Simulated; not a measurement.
# ZrO2: structure and electronic properties

This session takes ZrO2 and sets out to relax cell and atoms and see whether it has a gap, which orbitals make up the states near it and how charge is shared.

Method: DFT PBE, scalar-relativistic, plane waves, PAW.

### 1 The starting structure

It takes space group Pca2_1 (No. 29, orthorhombic). The conventional cell has a = 5.260 Å, b = 5.068 Å, c = 5.077 Å, α = 90.00°, β = 90.00°, γ = 90.00°. Zr (site symmetry 1) is surrounded by 7 O at 2.05 to 2.26 Å. O (site symmetry 1) is surrounded by 3 Zr at 2.05 to 2.15 Å. O (site symmetry 1) is surrounded by 4 Zr at 2.11 to 2.26 Å.

Coordinates:

```cif
data_structure
_symmetry_space_group_name_H-M 'P 1'
_symmetry_Int_Tables_number 1
_cell_length_a 5.2600
_cell_length_b 5.0680
_cell_length_c 5.0770
_cell_angle_alpha 90.000
_cell_angle_beta 90.000
_cell_angle_gamma 90.000
_cell_volume 135.34
loop_
_atom_site_label
_atom_site_type_symbol
_atom_site_fract_x
_atom_site_fract_y
_atom_site_fract_z
_atom_site_occupancy
Zr1 Zr 0.97000 0.73300 0.75000 1
Zr2 Zr 0.03000 0.26700 0.25000 1
Zr3 Zr 0.47000 0.26700 0.75000 1
Zr4 Zr 0.53000 0.73300 0.25000 1
O1 O 0.63900 0.93200 0.89400 1
O2 O 0.36100 0.06800 0.39400 1
O3 O 0.13900 0.06800 0.89400 1
O4 O 0.86100 0.93200 0.39400 1
O5 O 0.77100 0.46300 0.00000 1
O6 O 0.22900 0.53700 0.50000 1
O7 O 0.27100 0.53700 0.00000 1
O8 O 0.72900 0.46300 0.50000 1
```

Source of the structure: the Crystallography Open Database.

### 2 Quick check of gap, pressure and forces

Input file input.yaml:

```yaml
crystal:
  lattice:
    - [5.26, 0.0, 0.0]
    - [0.0, 5.068, 0.0]
    - [0.0, 0.0, 5.077]
  atoms:
    - { symbol: Zr, position: [0.97, 0.733, 0.75] }
    - { symbol: Zr, position: [0.03, 0.267, 0.25] }
    - { symbol: Zr, position: [0.47, 0.267, 0.75] }
    - { symbol: Zr, position: [0.53, 0.733, 0.25] }
    - { symbol: O, position: [0.639, 0.932, 0.894] }
    - { symbol: O, position: [0.361, 0.068, 0.394] }
    - { symbol: O, position: [0.139, 0.068, 0.894] }
    - { symbol: O, position: [0.861, 0.932, 0.394] }
    - { symbol: O, position: [0.771, 0.463, 0.0] }
    - { symbol: O, position: [0.229, 0.537, 0.5] }
    - { symbol: O, position: [0.271, 0.537, 0.0] }
    - { symbol: O, position: [0.729, 0.463, 0.5] }
basis:
  ecutwfc: 420
kpoints:
  mp_grid: { grid: [4, 4, 4] }
hamiltonian:
  xc: pbe
scf:
  occupations: { method: gaussian, width: 0.1 }
output:
  forces: true
  stress: true
  eigenvalues: true
```

Launch:

```sh
$ dft run input.yaml --threads 8 --pin off --max-ram 22528MiB --backend cpu --events-out ev --progress --plain --runs-dir out
```

The program printed, cut to the lines that bear on the results:

```text
Warning: RAYON_NUM_THREADS=8 ignored (pool sized by the plan → 8); use --threads N
[...]
Pseudopotentials: kind: paw
Pseudopotential: Zr, paw, valence charge 12, recommended cutoff 420 eV (normal), Zr.paw
Pseudopotential: O, paw, valence charge 6, recommended cutoff 420 eV (normal), O.paw
Functional definition: PBE
[...]
Crystal: 12 atoms, lattice volume = 135.341 Å³
Basis set: ecut = 420 eV, 2629 PW (Γ), exchange–correlation on 72×72×72 points (8 copies of the dense FFT grid, shifted against one another)
Bands: 60, of which v1, the nominal top of the filled ones, is band 48 counted from 1 (47 counted from 0)
Symmetry: 4 space group operations
Space group: Pca21 (ITA 29), of the structure as read, at distance tolerance 5.1e-5 Å
[...]
E sigma→0 (E₀):  -21295.761226 eV
Fermi energy:    13.231339 eV
[...]
--- Forces (eV/Å), atoms counted from 1 ---
  atom   1  Zr    -0.00426941     0.18059587     0.15150776
  atom   2  Zr     0.00426941    -0.18059587     0.15150776
  atom   3  Zr    -0.00426941    -0.18059587     0.15150776
  atom   4  Zr     0.00426941     0.18059587     0.15150776
  atom   5  O     -0.19087989     0.12606950    -0.03295429
  atom   6  O      0.19087989    -0.12606950    -0.03295429
  atom   7  O     -0.19087989    -0.12606950    -0.03295429
  atom   8  O      0.19087989     0.12606950    -0.03295429
[...]
--- Stress (GPa, compression-positive) ---
        6.696634       0.000000       0.000000
        0.000000       5.376818       0.000000
        0.000000       0.000000       6.460193
  P = ⅓ Tr σ = 6.1779 GPa (61.779 kbar)
--- Band table (eV; the first three rows and the last of 27) ---
[...]
```

It took 4.1 s on 8 threads of an x86-64 CPU, shared host; peak memory 0.79 GiB.

From the probe: pressure 6.2 GPa, largest force 0.24 eV/Å, gap on this mesh 3.88 eV. The gap decides the next run's mesh: 4×6×6 points and a smearing of 0.02 eV.

(Continued in part 2 of 3.)
